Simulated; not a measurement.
# FH₄NOSi: single points with varied inputs, part 2 of 2

Gaussian basis; the settings change from run to run. Earlier steps stand in the parts before.

## (7) HSE06/aug-pcseg-2

Options: atoms shaken by 0.08 Å, D4 dispersion.

Input file in.yaml:

```yaml
crystal:
  periodic: [false, false, false]
  atoms:
    - {symbol: N, position_ang: [-0.960394, 0.533615, -0.040244]}
    - {symbol: Si, position_ang: [0.527731, -0.059768, -0.235964]}
    - {symbol: O, position_ang: [0.761332, -1.053232, 0.936831]}
    - {symbol: F, position_ang: [0.669470, -0.762480, -1.654746]}
    - {symbol: H, position_ang: [-1.386664, 0.822720, -1.110965]}
    - {symbol: H, position_ang: [-1.410500, 1.012078, 0.653486]}
    - {symbol: H, position_ang: [1.673086, 0.969259, -0.184245]}
    - {symbol: H, position_ang: [-0.002437, -1.699519, 1.096782]}
basis:
  gaussian: {orbitals: aug-pcseg-2}
hamiltonian: {xc: {name: HSE06}, dispersion: d4}
output: {forces: true}
```

Command:

```
> dft run in.yaml --threads 2 --pin off --events-out ev --progress --plain --max-ram 22528MiB --backend cuda --devices 0, --max-vram 18GiB
```

Log (excerpt; [...] marks lines left out):

```text
Functional definition: HSE06
  name "HSE06"
  cite "Heyd, Scuseria & Ernzerhof, J. Chem. Phys. 118, 8207 (2003) doi:10.1063/1.1564060"
  cite "Krukau, Vydrov, Izmaylov & Scuseria, J. Chem. Phys. 125, 224106 (2006) doi:10.1063/1.2404663"
  cite "Heyd & Scuseria, J. Chem. Phys. 120, 7274 (2004) doi:10.1063/1.1668634"
  cite "Ernzerhof & Perdew, J. Chem. Phys. 109, 3313 (1998) doi:10.1063/1.476928"
  cite "Perdew, Burke & Ernzerhof, Phys. Rev. Lett. 77, 3865 (1996) doi:10.1103/PhysRevLett.77.3865"
  parent pbe
[...]
  # The whole range is PBE's own exchange, as in plane waves. The composition of these papers is wPBEh.
[...]
1166 factors; their error is unknown
150 factors; integrals over basis functions are off by at most 1.9e-6 eV
[...]
mean field -14192.85490416 eV, -521.5777974651 hartree, gradient 4.8e-5 eV, S^2 0.000000; 0 other end points of the search recorded, 0 dependent functions left out
[...]
reference -14192.85496992 eV, -521.5777998821 hartree; 21, 21 occupied and 259, 259 virtual orbitals, 1166 factors
Total energy: -14192.95803081 eV, -521.5815872996 hartree
Atom 0 at    -0.960394     0.533615    -0.040244 Å, force    -3.278990     0.775418    -6.982362 eV/Å
Atom 1 at     0.527731    -0.059768    -0.235964 Å, force     3.206917     1.759773    -1.335594 eV/Å
Atom 2 at     0.761332    -1.053232     0.936831 Å, force    -1.011985    -3.824155     2.684515 eV/Å
Atom 3 at     0.669470    -0.762480    -1.654746 Å, force    -0.337199     0.034004    -0.260122 eV/Å
Atom 4 at    -1.386664     0.822720    -1.110965 Å, force     1.269604    -0.880687     4.321674 eV/Å
Atom 5 at    -1.410500     1.012078     0.653486 Å, force    -1.113795     1.331509     1.905754 eV/Å
Atom 6 at     1.673086     0.969259    -0.184245 Å, force    -0.645719    -0.723079    -0.076844 eV/Å
Atom 7 at    -0.002437    -1.699519     1.096782 Å, force     1.911168     1.527218    -0.257020 eV/Å
Dipole moment:    -0.560135     0.161157     0.148806 e Å
```

Run time: 3.7 s. Hardware: 1 × H100 (card shared with other runs) with 2 threads of AMD EPYC 7R13, shared host; peak host memory 0.85 GiB.

Largest force 7.753 eV/Å, dipole 2.89 D.

## (8) rPW86-PBE/def2-SVP

This run has a grid of angular degree 23, a point charge of 0.50 e beside it, rVV10 dispersion.

Input file in.yaml:

```yaml
crystal:
  periodic: [false, false, false]
  atoms:
    - {symbol: N, position_ang: [-1.012515, 0.582046, -0.115386]}
    - {symbol: Si, position_ang: [0.577270, -0.014723, -0.182209]}
    - {symbol: O, position_ang: [0.837435, -1.094232, 1.009133]}
    - {symbol: F, position_ang: [0.694220, -0.665777, -1.634396]}
    - {symbol: H, position_ang: [-1.468789, 0.916672, -0.948003]}
    - {symbol: H, position_ang: [-1.375530, 1.022013, 0.713586]}
    - {symbol: H, position_ang: [1.685453, 0.948658, -0.055295]}
    - {symbol: H, position_ang: [0.154655, -1.751755, 1.156869]}
basis:
  gaussian: {orbitals: def2-SVP, final_grid: {core_spheres: 8, valence_spheres: 7, degree: 23}, point_charges: [{charge: 0.50, position_ang: [4.285, -0.685, -0.268]}]}
hamiltonian: {xc: {name: rPW86-PBE}, dispersion: rvv10}
```

Command:

```
> dft run in.yaml --threads 2 --pin off --events-out ev --progress --plain --max-ram 22528MiB --backend cpu
```

Log (excerpt; [...] marks lines left out):

```text
Functional definition: rPW86-PBE+rVV10
  name "rPW86-PBE+rVV10"
  cite "Murray, Lee & Langreth, J. Chem. Theory Comput. 5, 2754 (2009) doi:10.1021/ct900365q"
  cite "Perdew, Burke & Ernzerhof, Phys. Rev. Lett. 77, 3865 (1996) doi:10.1103/PhysRevLett.77.3865"
  cite "Vydrov & Van Voorhis, J. Chem. Phys. 133, 244103 (2010) doi:10.1063/1.3521275"
  cite "Sabatini, Gorni & de Gironcoli, Phys. Rev. B 87, 041108(R) (2013) doi:10.1103/PhysRevB.87.041108"
  parent "pbe"
[...]
891 factors; their error is unknown
[...]
mean field -14207.68184692 eV, -522.1226775615 hartree, gradient 2.4e-5 eV, S^2 0.000000; 0 other end points of the search recorded, 0 dependent functions left out
reference -14207.68191944 eV, -522.1226802269 hartree; 21, 21 occupied and 59, 59 virtual orbitals, 891 factors
Total energy: -14207.68191944 eV, -522.1226802269 hartree
```

Run time: 1 s. Hardware: 2 threads of AMD EPYC 7R13, shared host.

## (9) HSE06/aug-pcseg-2

Set apart from the defaults: unrestricted orbitals, atoms shaken by 0.08 Å, density fitting with cc-pVTZ-jkfit, finite nuclei, D4 dispersion, high accuracy.

Input file in.yaml:

```yaml
crystal:
  periodic: [false, false, false]
  atoms:
    - {symbol: N, position_ang: [-1.019733, 0.534694, 0.038270]}
    - {symbol: Si, position_ang: [0.643937, 0.021238, -0.169909]}
    - {symbol: O, position_ang: [0.798512, -1.174398, 0.948195]}
    - {symbol: F, position_ang: [0.822847, -0.509988, -1.529072]}
    - {symbol: H, position_ang: [-1.510474, 0.794613, -0.877148]}
    - {symbol: H, position_ang: [-1.372755, 0.967075, 0.690980]}
    - {symbol: H, position_ang: [1.588012, 0.958215, -0.168459]}
    - {symbol: H, position_ang: [0.300509, -1.654748, 1.164908]}
basis:
  gaussian: {orbitals: aug-pcseg-2, fitting: {mean_field: cc-pVTZ-jkfit}, nuclear_model: gaussian}
magnetization: {spin_polarized: true, initial_magnetization: 0}
hamiltonian: {xc: {name: HSE06}, dispersion: d4}
accuracy: high
output: {forces: true}
```

Command:

```
> dft run in.yaml --threads 2 --pin off --events-out ev --progress --plain --max-ram 22528MiB --backend cuda --devices 0, --max-vram 18GiB
```

Log (excerpt; [...] marks lines left out):

```text
Functional definition: HSE06
  name "HSE06"
  cite "Heyd, Scuseria & Ernzerhof, J. Chem. Phys. 118, 8207 (2003) doi:10.1063/1.1564060"
  cite "Krukau, Vydrov, Izmaylov & Scuseria, J. Chem. Phys. 125, 224106 (2006) doi:10.1063/1.2404663"
  cite "Heyd & Scuseria, J. Chem. Phys. 120, 7274 (2004) doi:10.1063/1.1668634"
  cite "Ernzerhof & Perdew, J. Chem. Phys. 109, 3313 (1998) doi:10.1063/1.476928"
  cite "Perdew, Burke & Ernzerhof, Phys. Rev. Lett. 77, 3865 (1996) doi:10.1103/PhysRevLett.77.3865"
  parent pbe
[...]
  # The whole range is PBE's own exchange, as in plane waves. The composition of these papers is wPBEh.
[...]
478 factors; integrals over basis functions are off by at most 7.9e-1 eV
478 factors; integrals over basis functions are off by at most 2.1e-5 eV
[...]
mean field -14189.75259359 eV, -521.4637896548 hartree, gradient 3.9e-8 eV, S^2 0.000000; 0 other end points of the search recorded, 0 dependent functions left out
[...]
reference -14189.75260032 eV, -521.4637899019 hartree; 21, 21 occupied and 259, 259 virtual orbitals, 478 factors
Total energy: -14189.85510593 eV, -521.4675569136 hartree
Atom 0 at    -1.019733     0.534694     0.038270 Å, force     4.339330    -5.068297   -11.322945 eV/Å
Atom 1 at     0.643937     0.021238    -0.169909 Å, force    -4.698901    -1.000358     5.878497 eV/Å
Atom 2 at     0.798512    -1.174398     0.948195 Å, force    21.296218    20.369069    -9.229496 eV/Å
Atom 3 at     0.822847    -0.509988    -1.529072 Å, force     0.247446    -2.354453    -5.607106 eV/Å
Atom 4 at    -1.510474     0.794613    -0.877148 Å, force     1.019463    -0.516472     1.993578 eV/Å
Atom 5 at    -1.372755     0.967075     0.690980 Å, force    -4.339582     5.493111     8.643597 eV/Å
Atom 6 at     1.588012     0.958215    -0.168459 Å, force     2.708493     2.585760     0.850932 eV/Å
Atom 7 at     0.300509    -1.654748     1.164908 Å, force   -20.572468   -19.508360     8.792942 eV/Å
Dipole moment:    -0.291941     0.219393     0.057192 e Å
```

Run time: 6 s. Hardware: 1 × H100 (card shared with other runs) with 2 threads of AMD EPYC 7R13, shared host; peak host memory 0.89 GiB.

Largest force 30.881 eV/Å, dipole 1.78 D, ⟨S²⟩ 0.000.

## (10) wB97X/pcseg-2

Set apart from the defaults: coordinates scaled by 1.12, high accuracy.

Input file in.yaml:

```yaml
crystal:
  periodic: [false, false, false]
  atoms:
    - {symbol: N, position_ang: [-1.134017, 0.651891, -0.129233]}
    - {symbol: Si, position_ang: [0.646542, -0.016490, -0.204074]}
    - {symbol: O, position_ang: [0.937928, -1.225540, 1.130229]}
    - {symbol: F, position_ang: [0.777526, -0.745670, -1.830523]}
    - {symbol: H, position_ang: [-1.645044, 1.026672, -1.061763]}
    - {symbol: H, position_ang: [-1.540594, 1.144654, 0.799217]}
    - {symbol: H, position_ang: [1.887708, 1.062496, -0.061930]}
    - {symbol: H, position_ang: [0.173214, -1.961965, 1.295693]}
basis:
  gaussian: {orbitals: pcseg-2}
hamiltonian: {xc: {name: wB97X}}
accuracy: high
output: {forces: true}
```

Command:

```
> dft run in.yaml --threads 2 --pin off --events-out ev --progress --plain --max-ram 22528MiB --backend cpu
```

Log (excerpt; [...] marks lines left out):

```text
Functional definition: wB97X
  name "wB97X"
  cite "Chai & Head-Gordon, J. Chem. Phys. 128, 084106 (2008) doi:10.1063/1.2834918"
  cite "Becke, J. Chem. Phys. 107, 8554 (1997) doi:10.1063/1.475007"
[...]
  # The coefficients of nought are those of the uniform gas.
[...]
      + exact_x_lr(omega)
[...]
      + integral(e_c_pw_opposite_spin*poly(b97_u_opposite, 1, cos1, cos2, cos3, cos4))
3234 factors; integrals over basis functions are off by at most 2.0e-8 eV
422 factors; integrals over basis functions are off by at most 2.0e-9 eV
[...]
mean field -14200.02865237 eV, -521.8414278495 hartree, gradient 4.5e-8 eV, S^2 0.000000; 0 other end points of the search recorded, 0 dependent functions left out
[...]
reference -14200.02864852 eV, -521.8414277082 hartree; 21, 21 occupied and 159, 159 virtual orbitals, 3234 factors
Total energy: -14200.02864852 eV, -521.8414277082 hartree
Atom 0 at    -1.134017     0.651891    -0.129233 Å, force     0.333061     1.167543    -0.179885 eV/Å
Atom 1 at     0.646542    -0.016490    -0.204074 Å, force    -1.055949    -1.184398    -0.212630 eV/Å
Atom 2 at     0.937928    -1.225540     1.130229 Å, force    -3.414191    -0.109168    -2.239998 eV/Å
Atom 3 at     0.777526    -0.745670    -1.830523 Å, force    -0.380936     1.675522     3.821247 eV/Å
Atom 4 at    -1.645044     1.026672    -1.061763 Å, force     1.963625    -1.237797     3.278658 eV/Å
Atom 5 at    -1.540594     1.144654     0.799217 Å, force     1.608860    -1.646748    -3.295353 eV/Å
Atom 6 at     1.887708     1.062496    -0.061930 Å, force    -1.909140    -1.740373    -0.226338 eV/Å
Atom 7 at     0.173214    -1.961965     1.295693 Å, force     2.854670     3.075419    -0.945700 eV/Å
Dipole moment:    -0.416228     0.319050     0.261664 e Å
```

Wall time 23 s (2 threads of AMD EPYC 7R13, shared host); peak memory 1.1 GiB.

Largest force 4.301 eV/Å, dipole 2.82 D.

## (11) The runs in one table

| level | charge | multiplicity | geometry | functions | energy (eV) | time |
| --- | --- | --- | --- | --- | --- | --- |
| B97/6-31G* | 0 | 1 | relaxed | 72 | -14196.359 | 0.81 s |
| CAM-B3LYP/STO-3G | 0 | 3 | shaken | 28 | -14005.887 | 0.85 s |
| B97M-V/x2c-TZVPPall | 0 | 1 | shaken | 191 | -14217.674 | 26 s |
| PBE0-DH/6-31G* | 0 | 1 | relaxed | 72 | -14188.511 | 0.71 s |
| HSE06/aug-cc-pVTZ | 0 | 1 | relaxed | 280 | -14193.620 | 12 s |
| HSE06/aug-pcseg-2 | 0 | 1 | shaken | 280 | -14192.958 | 3.7 s |
| rPW86-PBE/def2-SVP | 0 | 1 | relaxed, point charge | 80 | -14207.682 | 1 s |
| HSE06/aug-pcseg-2 | 0 | 1 | shaken | 280 | -14189.855 | 6 s |
| wB97X/pcseg-2 | 0 | 1 | scaled | 180 | -14200.029 | 23 s |

## (12) What came out

This closing draws on all 2 parts.

| quantity | value |
| --- | --- |
| runs | 9 |
| quickest | PBE0-DH/6-31G*, 0.71 s |
| slowest | B97M-V/x2c-TZVPPall, 26 s |
| spread of total energies, same state and geometry | 7.8 eV |
| dipole, same state and geometry | 2.51 to 2.68 D |

B97M-V/x2c-TZVPPall took 36 times as long as PBE0-DH/6-31G*. The jobs differ in tasks and options as well as level. Total energies at one charge and spin differ by 8 eV between levels, so only differences within one level mean anything. At the PBE0-D4/def2-TZVP geometry and in the same state, runs without warnings or point charges leave forces up to 0.75 eV/Å (B97/6-31G*), against 30.9 eV/Å where the atoms were moved.
